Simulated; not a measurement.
# SiGe(110) (F-43m bulk, slab 5 Å thick) with one Si vacancy in a 2 × 1 cell: simulated STM

Aim: relax SiGe(110) (F-43m bulk, slab 5 Å thick) with one Si vacancy in a 2 × 1 cell, then simulate its STM images at several biases.

Method: DFT LDA, scalar-relativistic, plane waves, PAW.

### 1 The system as given

Symmetry: Pm, No. 6, monoclinic system. The conventional cell has a = 5.543 Å, b = 7.839 Å, c = 22.879 Å, α = 90.00°, β = 90.00°, γ = 90.00°. Si (site symmetry 1) is surrounded by 3 Ge at 2.40 Å. Around Ge (site symmetry m) lie 3 Si at 2.40 Å. Si (site symmetry m) has 4 Ge at 2.40 Å as nearest neighbours. Around Ge (site symmetry 1) lie 4 Si at 2.40 Å. Si (site symmetry 1) is surrounded by 4 Ge at 2.40 Å. Only part of the 11 independent sites is listed.

Coordinates:

```cif
data_structure
_symmetry_space_group_name_H-M 'Pm'
_symmetry_Int_Tables_number 6
_cell_length_a 5.5429
_cell_length_b 7.8389
_cell_length_c 22.8792
_cell_angle_alpha 90.000
_cell_angle_beta 90.000
_cell_angle_gamma 90.000
_cell_volume 994.11
loop_
_atom_site_label
_atom_site_type_symbol
_atom_site_symmetry_multiplicity
_atom_site_Wyckoff_symbol
_atom_site_fract_x
_atom_site_fract_y
_atom_site_fract_z
_atom_site_occupancy
Si1 Si 2 c 0.50000 0.75000 0.62848 1
Ge1 Ge 1 a 0.75000 0.00000 0.62848 1
Ge2 Ge 1 b 0.75000 0.50000 0.62848 1
Si2 Si 1 a 0.00000 0.00000 0.54283 1
Si3 Si 1 b 0.00000 0.50000 0.54283 1
Ge3 Ge 2 c 0.25000 0.75000 0.54283 1
Si4 Si 2 c 0.50000 0.75000 0.45717 1
Ge4 Ge 1 a 0.75000 0.00000 0.45717 1
Ge5 Ge 1 b 0.75000 0.50000 0.45717 1
Si5 Si 1 b 0.00000 0.50000 0.37152 1
Ge6 Ge 2 c 0.25000 0.75000 0.37152 1
```

Slab cut from the bulk at the bulk's listed lattice constants, lower half held.

### 2 Relaxing the atoms

Contents of input.yaml:

```yaml
crystal:
  lattice:
    - [7.83887874, 0.0, 0.0]
    - [0.0, 5.54292432, 0.0]
    - [0.0, 0.0, 22.8791592823]
  atoms:
    - { symbol: Si, position: [0.25, 0.5, 0.3715171478] }
    - { symbol: Si, position: [0.75, 0.5, 0.3715171478] }
    - { symbol: Ge, position: [0.0, 0.25, 0.3715171478] }
    - { symbol: Ge, position: [0.5, 0.25, 0.3715171478] }
    - { symbol: Si, position: [0.0, 0.0, 0.4571723861] }
    - { symbol: Si, position: [0.5, 0.0, 0.4571723861] }
    - { symbol: Ge, position: [0.25, 0.75, 0.4571723861] }
    - { symbol: Ge, position: [0.75, 0.75, 0.4571723861] }
    - { symbol: Si, position: [0.25, 0.5, 0.5428276139] }
    - { symbol: Si, position: [0.75, 0.5, 0.5428276139] }
    - { symbol: Ge, position: [0.0, 0.25, 0.5428276139] }
    - { symbol: Ge, position: [0.5, 0.25, 0.5428276139] }
    - { symbol: Si, position: [0.5, 0.0, 0.6284828522] }
    - { symbol: Ge, position: [0.25, 0.75, 0.6284828522] }
    - { symbol: Ge, position: [0.75, 0.75, 0.6284828522] }
basis:
  ecutwfc: 420.0
  fft_grid_basis: typed
kpoints:
  mp_grid: { grid: [4, 5, 1] }
hamiltonian:
  xc: lda
  pseudopotentials: { kind: paw }
scf:
  occupations: { method: gaussian, width: 0.1 }
output:
  forces: true
  eigenvalues: true
efield:
  axis: 3
  dipole_correction: true
  ramp_width: 0.04
relax:
  adjacent_minimum: "off"
  f_tol: 0.04
  max_steps: 40
  constraints: [{ sites: [0, 1, 2, 3, 4, 5, 6, 7] }]
```

Launch:

```sh
$ dft run input.yaml --threads 2 --pin off --max-ram 4423MiB --backend cpu --events-out ev --progress --plain --runs-dir out
```

The log of the run:

```text
Warning: RAYON_NUM_THREADS=2 ignored (pool sized by the plan → 2); use --threads N
Engine: dft, aarch64-unknown-linux-gnu
Pseudopotentials: kind: paw
Pseudopotential: Si, paw, valence charge 4, recommended cutoff 420 eV (normal), Si.paw
Pseudopotential: Ge, paw, valence charge 14, recommended cutoff 420 eV (normal), Ge.paw
Functional definition: SPW92
  exchange = slater_x
  correlation = pw_c
Crystal: 15 atoms, lattice volume = 994.107 Å³
Basis set: ecut = 420 eV, 19433 PW (Γ)
Bands: 85, of which v1, the nominal top of the filled ones, is band 70 counted from 1 (69 counted from 0)
Symmetry: 2 space group operations
Space group: Pm (ITA 6), of the structure as read, at distance tolerance 1.0e-4 Å
k-points: 9 of 20 (time reversal used)
Non-local potential: Si, projectors of the file, l = 0: 2, l = 1: 2, l = 2: 2
Non-local potential: Ge, projectors of the file, l = 0: 2, l = 1: 2, l = 2: 3, l = 3: 1
PAW form: soft (Blöchl's): semilocal exchange-correlation on the pseudo side does not see the compensation charge
PAW frozen core: Si, regenerated for the run's functional, and the local potential with it (the file was generated under x = pbe(κ = 0.804, μ = 0.2195149727645171), c = pbe(β = 0.06672455060314922))
PAW frozen core: Ge, regenerated for the run's functional, and the local potential with it (the file was generated under x = pbe(κ = 0.804, μ = 0.2195149727645171), c = pbe(β = 0.06672455060314922))
PAW one-centre angular grid: Si, 110 points (default); XC on 64 Gauss nodes
PAW one-centre angular grid: Ge, 590 points (default); XC on 64 Gauss nodes
Initial density: superposition of atomic densities (neutral atoms: chi_scale 0, normalization atom), corrected by the library's trained network
Initial wavefunctions: pseudopotential atomic-orbital guess
Functional: x = slater, c = lda
SCF iter   1: F=—  HF=-37976.508383 eV  |F-HF|=—  |Δ(HF+E_count)|=         —  Δρ=3.97e-3  dr2=9.90e-1  ethr=1.77e-3  p=0.031 e·Å  D=5.61e-3 V/Å  ΔV_dip=-0.13 eV  dr2_dipole=3.70e-1  V_vac-E_F(+/−)=4.93/5.06 eV  ⟨swp⟩=9.0  Hψ=3407  notcnv=0  defer=3
efield: sawtooth ramp at fractional position 0.9800 (placed from the atoms, in the widest stretch of the axis that holds none; the zero of the levels goes with the place), width 0.0400; the density the first Hamiltonian is built on has a dipole p = 0.031 e·Å; the dipole correction subtracts the counter field D = 5.61e-3 V/Å, which shifts the + side's vacuum level by -0.13 eV against the − side's; the planar-averaged density in the ramp window peaks in size at 6.4e-6 e/Å³
preconditioner: auto → LDOS  [metal: Δε(μ)=0.096 eV  Ē_g=7.087 eV  σ=0.100 eV  W_gap=0.47  n_scr=128 (ndim 8)  ℏωp=9.1 eV  f_vac=0.592  D(μ)=6.41/eV (n_scr^D=16)  β→1.0]
SCF iter   2: F=—  HF=-37976.448845 eV  |F-HF|=—  |Δ(HF+E_count)|=   5.95e-2  Δρ=1.42e-3  dr2=1.93e-1  ethr=7.07e-4  p=-0.026 e·Å  D=-4.69e-3 V/Å  ΔV_dip=0.11 eV  dr2_dipole=7.45e-2  V_vac-E_F(+/−)=5.02/4.91 eV  ⟨swp⟩=2.3  Hψ=943  notcnv=0  defer=52
SCF iter   3: F=—  HF=-37976.439407 eV  |F-HF|=—  |Δ(HF+E_count)|=   9.44e-3  Δρ=4.43e-4  dr2=1.48e-2  ethr=1.38e-4  p=-0.007 e·Å  D=-1.33e-3 V/Å  ΔV_dip=0.03 eV  dr2_dipole=5.93e-3  V_vac-E_F(+/−)=4.97/4.94 eV  ⟨swp⟩=1.7  Hψ=736  notcnv=0  defer=52
SCF iter   4: F=—  HF=-37976.438674 eV  |F-HF|=—  |Δ(HF+E_count)|=   7.33e-4  Δρ=9.73e-5  dr2=5.23e-4  ethr=1.06e-5  p=-0.012 e·Å  D=-2.20e-3 V/Å  ΔV_dip=0.05 eV  dr2_dipole=1.46e-4  V_vac-E_F(+/−)=4.98/4.93 eV  ⟨swp⟩=1.9  Hψ=793  notcnv=0  defer=20
iter 5 did not close the SCF: its close was put off for the readings that it lacked (scf_convergence_deferred on its scf_iter line)
SCF iter   5: F=-37976.438646 eV  HF=-37976.438658 eV  |F-HF|=1.22e-5  |Δ(HF+E_count)|=   1.55e-5  Δρ=3.13e-5  dr2=2.30e-5  ethr=3.74e-7  p=-0.013 e·Å  D=-2.39e-3 V/Å  ΔV_dip=0.05 eV  dr2_dipole=4.08e-7  V_vac-E_F(+/−)=4.98/4.92 eV  ⟨swp⟩=2.0  Hψ=973  notcnv=0  defer=20
SCF iter   6: F=-37976.438657 eV  HF=-37976.438659 eV  |F-HF|=1.22e-6  |Δ(HF+E_count)|=   2.23e-7  Δρ=1.06e-5  dr2=2.58e-6  ethr=1.64e-8  p=-0.013 e·Å  D=-2.45e-3 V/Å  ΔV_dip=0.06 eV  dr2_dipole=2.56e-7  V_vac-E_F(+/−)=4.98/4.92 eV  ⟨swp⟩=12.9  Hψ=4092  notcnv=0
SCF 1 converged in 6 iterations: F = -37976.438657 eV  dr2 = 2.58e-6
relax step   1: F+E_penalty+E_count = -37976.43865744 eV  Δ(F+E_penalty+E_count) = +0.000e0 eV  max|allowed force component| = 5.856e-1 eV/Å  Δτ_max = 0.0000 Å  (6 SCF iters, dr2 threshold 4.00e-5 eV, accepted)
[... from here on, the SCF cycles and remarks between the steps are left out ...]
relax step   2: F+E_penalty+E_count = -37976.67078076 eV  Δ(F+E_penalty+E_count) = -2.321e-1 eV  max|allowed force component| = 5.147e-1 eV/Å  Δτ_max = 0.1969 Å  (6 SCF iters, dr2 threshold 2.14e-5 eV, accepted)
relax step   3: F+E_penalty+E_count = -37976.96599219 eV  Δ(F+E_penalty+E_count) = -2.952e-1 eV  max|allowed force component| = 4.886e-1 eV/Å  Δτ_max = 0.1949 Å  (6 SCF iters, dr2 threshold 1.66e-5 eV, accepted)
relax step   4: F+E_penalty+E_count = -37977.29719230 eV  Δ(F+E_penalty+E_count) = -3.312e-1 eV  max|allowed force component| = 4.235e-1 eV/Å  Δτ_max = 0.1963 Å  (5 SCF iters, dr2 threshold 1.00e-4 eV, accepted)
relax step   5: F+E_penalty+E_count = -37977.53331241 eV  Δ(F+E_penalty+E_count) = -2.361e-1 eV  max|allowed force component| = 2.583e-1 eV/Å  Δτ_max = 0.1956 Å  (5 SCF iters, dr2 threshold 1.00e-4 eV, accepted)
relax step   6: F+E_penalty+E_count = -37977.61301363 eV  Δ(F+E_penalty+E_count) = -7.970e-2 eV  max|allowed force component| = 1.353e-1 eV/Å  Δτ_max = 0.1905 Å  (5 SCF iters, dr2 threshold 2.48e-5 eV, accepted)
relax step   7: F+E_penalty+E_count = -37977.63683394 eV  Δ(F+E_penalty+E_count) = -2.382e-2 eV  max|allowed force component| = 8.395e-2 eV/Å  Δτ_max = 0.1439 Å  (6 SCF iters, dr2 threshold 5.02e-6 eV, accepted)
relax step   8: F+E_penalty+E_count = -37977.65019016 eV  Δ(F+E_penalty+E_count) = -1.336e-2 eV  max|allowed force component| = 7.383e-2 eV/Å  Δτ_max = 0.1681 Å  (7 SCF iters, dr2 threshold 1.93e-6 eV, accepted)
relax step   9: F+E_penalty+E_count = -37977.65413241 eV  Δ(F+E_penalty+E_count) = -3.942e-3 eV  max|allowed force component| = 3.683e-2 eV/Å  Δτ_max = 0.1144 Å  (6 SCF iters, dr2 threshold 2.10e-6 eV, accepted)
relax step  10: F+E_penalty+E_count = -37977.65413303 eV  Δ(F+E_penalty+E_count) = -6.196e-7 eV  max|allowed force component| = 3.688e-2 eV/Å  Δτ_max = 0.0000 Å  (3 SCF iters, accepted)
SCF converged after 3 iterations
Free energy (F): -37977.654133 eV
Harris-Foulkes:  -37977.654133 eV  (|F-HF|=7.81e-8)
Internal energy: -37977.604856 eV  (E = F + TS)
E sigma→0 (E₀):  -37977.629494 eV
Entropy (-TS):   -0.049277 eV (-3.285 meV/atom)
Fermi energy:    -0.885893 eV
Dipole field:    D = 0.013183 V/Å  (p = 0.072422 e·Å, saw-weighted, corrected)
Work function:   Φ+ = 4.5864 eV   Φ− = 4.8881 eV
Levels:          The Fermi level and band energies are counted from a zero that moves with the ramp; work functions are not
--- Per-component energies (eV) ---
  E_band       = -2377.352511
  E_kinetic    = 1163.709336
  E_local      = -96362.502735  (includes V_loc(G=0)·N_el)
  E_nonlocal   = 3551.587064
  E_hartree    = 46322.106801
  E_xc         = -977.588786
  E_vxc        = -840.308770  (∫ρ·V_xc dr)
  E_paw        = -18920.357819  (= ΣΔE_a)
  E_vpaw       = -2534.444497  (= ΣTr[D̂ρ^β])
  E_aug_tail   = 0.002214  (compensation charges beyond the density's cutoff)
  E_efield     = 0.000477  (sawtooth field / dipole correction)
  E_vefield    = 0.403531  (∫n·V_field dr)
  E_ewald      = 27229.581667
  E_core_change = 15.856925  (= ΣΔE_core)
  E_smearing   = -0.049277  (= −TS)
  E_closure    = 0.000000  (closes the sum)
  Σ components = -37977.654133   (vs F -37977.654133, Δ=0.00e0)
--- Forces (eV/Å), atoms counted from 1 ---
  atom   1  Si    -0.05376444    -0.66509667     0.19555154
  atom   2  Si     0.05376444    -0.66509667     0.19555154
  atom   3  Ge     0.00000000     0.75043436     0.30132666
  atom   4  Ge     0.00000000     0.58044141     0.12537226
  atom   5  Si     0.00000000    -0.08174483    -0.52833633
  atom   6  Si     0.00000000    -0.05962550     0.26911071
  atom   7  Ge    -0.29222082     0.05441498    -0.28722620
  atom   8  Ge     0.29222082     0.05441498    -0.28722620
  atom   9  Si    -0.01820556     0.00227922     0.00385238
  atom  10  Si     0.01820556     0.00227922     0.00385238
  atom  11  Ge     0.00000000    -0.00738194    -0.02158997
  atom  12  Ge     0.00000000     0.01104057     0.03687540
  atom  13  Si     0.00000000     0.02577445     0.00377133
  atom  14  Ge     0.01098637    -0.00103202    -0.00531844
  atom  15  Ge    -0.01098637    -0.00103202    -0.00531844
  max |Σ_I F_I| component: 2.49e-4 eV/Å
--- Band table (eV; the first three rows and the last of 9) ---
  k-point 0: bands = ["-25.4374", "-25.4337", "-25.4287", "-25.4183", "-25.4139", "-25.4122", "-25.4105", "-25.4058", "-25.4031", "-25.4013", "-25.3922", "-25.3901", "-25.3878", "-25.3852", "-25.3790", "-25.3788", "-25.3730", "-25.3689", "-25.3650", "-25.3640", "-25.3609", "-25.3585", "-25.3549", "-25.3479", "-25.3454", "-25.3446", "-25.3397", "-25.3311", "-25.3199", "-25.3129", "-25.1954", "-25.1839", "-25.1484", "-25.1293", "-25.1117", "-25.1026", "-25.0958", "-25.0673", "-25.0457", "-25.0365", "-13.0579", "-11.5563", "-11.0635", "-10.9885", "-9.8761", "-9.5716", "-9.5654", "-9.2996", "-8.5275", "-7.5748", "-7.3041", "-6.8096", "-6.7978", "-6.1314", "-4.7840", "-4.6354", "-4.4493", "-3.8329", "-3.6844", "-3.6704", "-3.6104", "-3.6063", "-2.7189", "-2.3932", "-2.3534", "-2.1567", "-1.5622", "-1.4507", "-1.2857", "-1.1491", "-0.8070", "-0.6264", "-0.2232", "0.1550", "0.3655", "0.8176", "0.9789", "1.0321", "1.2324", "1.5500", "1.7603", "1.9671", "2.0457", "2.2096", "2.5773"]
[... 3 lines left out ...]
--- Relaxed structure (10 steps of the walk, 10 accepted, 0 SCFs on fresh bases) ---
  F+E_penalty+E_count = -37977.65413303 eV   max|allowed force component| = 3.688e-2 eV/Å
  atoms:
    - { symbol: Si, position: [0.24999999999999997, 0.49999999999999994, 0.37151714779999995] }
    - { symbol: Si, position: [0.75, 0.49999999999999994, 0.37151714779999995] }
    - { symbol: Ge, position: [0.0, 0.24999999999999997, 0.37151714779999995] }
    - { symbol: Ge, position: [0.49999999999999994, 0.24999999999999997, 0.37151714779999995] }
    - { symbol: Si, position: [0.0, 0.0, 0.4571723860999999] }
    - { symbol: Si, position: [0.49999999999999994, 0.0, 0.4571723860999999] }
    - { symbol: Ge, position: [0.24999999999999997, 0.7499999999999999, 0.4571723860999999] }
    - { symbol: Ge, position: [0.75, 0.7499999999999999, 0.4571723860999999] }
    - { symbol: Si, position: [0.23185856014234424, 0.5010089930428595, 0.543820454992869] }
    - { symbol: Si, position: [0.7681414398576558, 0.5010089930428595, 0.543820454992869] }
    - { symbol: Ge, position: [0.0, 0.2001050337905353, 0.5482003082299532] }
    - { symbol: Ge, position: [0.49999999999999994, 0.3012502905665677, 0.5380398800779135] }
    - { symbol: Si, position: [0.49999999999999994, -0.0914589785815545, 0.5778862894538309] }
    - { symbol: Ge, position: [0.2014722193568926, 0.8541019457169723, 0.6058190498423728] }
    - { symbol: Ge, position: [0.7985277806431074, 0.8541019457169723, 0.6058190498423728] }
```

It took 12 min on 2 threads of Arm Neoverse N1, shared host; peak memory 1.5 GiB.

Relaxation path:

| step | E - E(step 1) (eV/cell) | largest force component (eV/Å) |
| --- | --- | --- |
| 1 | 0.0000 | 0.5856 |
| 2 | -0.2321 | 0.5147 |
| 3 | -0.5273 | 0.4886 |
| 4 | -0.8585 | 0.4235 |
| 5 | -1.0947 | 0.2583 |
| 6 | -1.1744 | 0.1353 |
| 7 | -1.1982 | 0.0840 |
| 8 | -1.2115 | 0.0738 |
| 9 | -1.2155 | 0.0368 |
| 10 | -1.2155 | 0.0369 |

Step 1 is the start.

The cell repeats along c, and a dipole correction in the vacuum removes the field between the copies.

Atoms 1, 2, 3, 4, 5, 6, 7, 8, counted from 1, stay fixed.

This gives work function 4.59 eV (top face), 4.89 eV (bottom face); dipole along +c 0.072 e·Å per cell.

(Continued in part 2 of 2.)
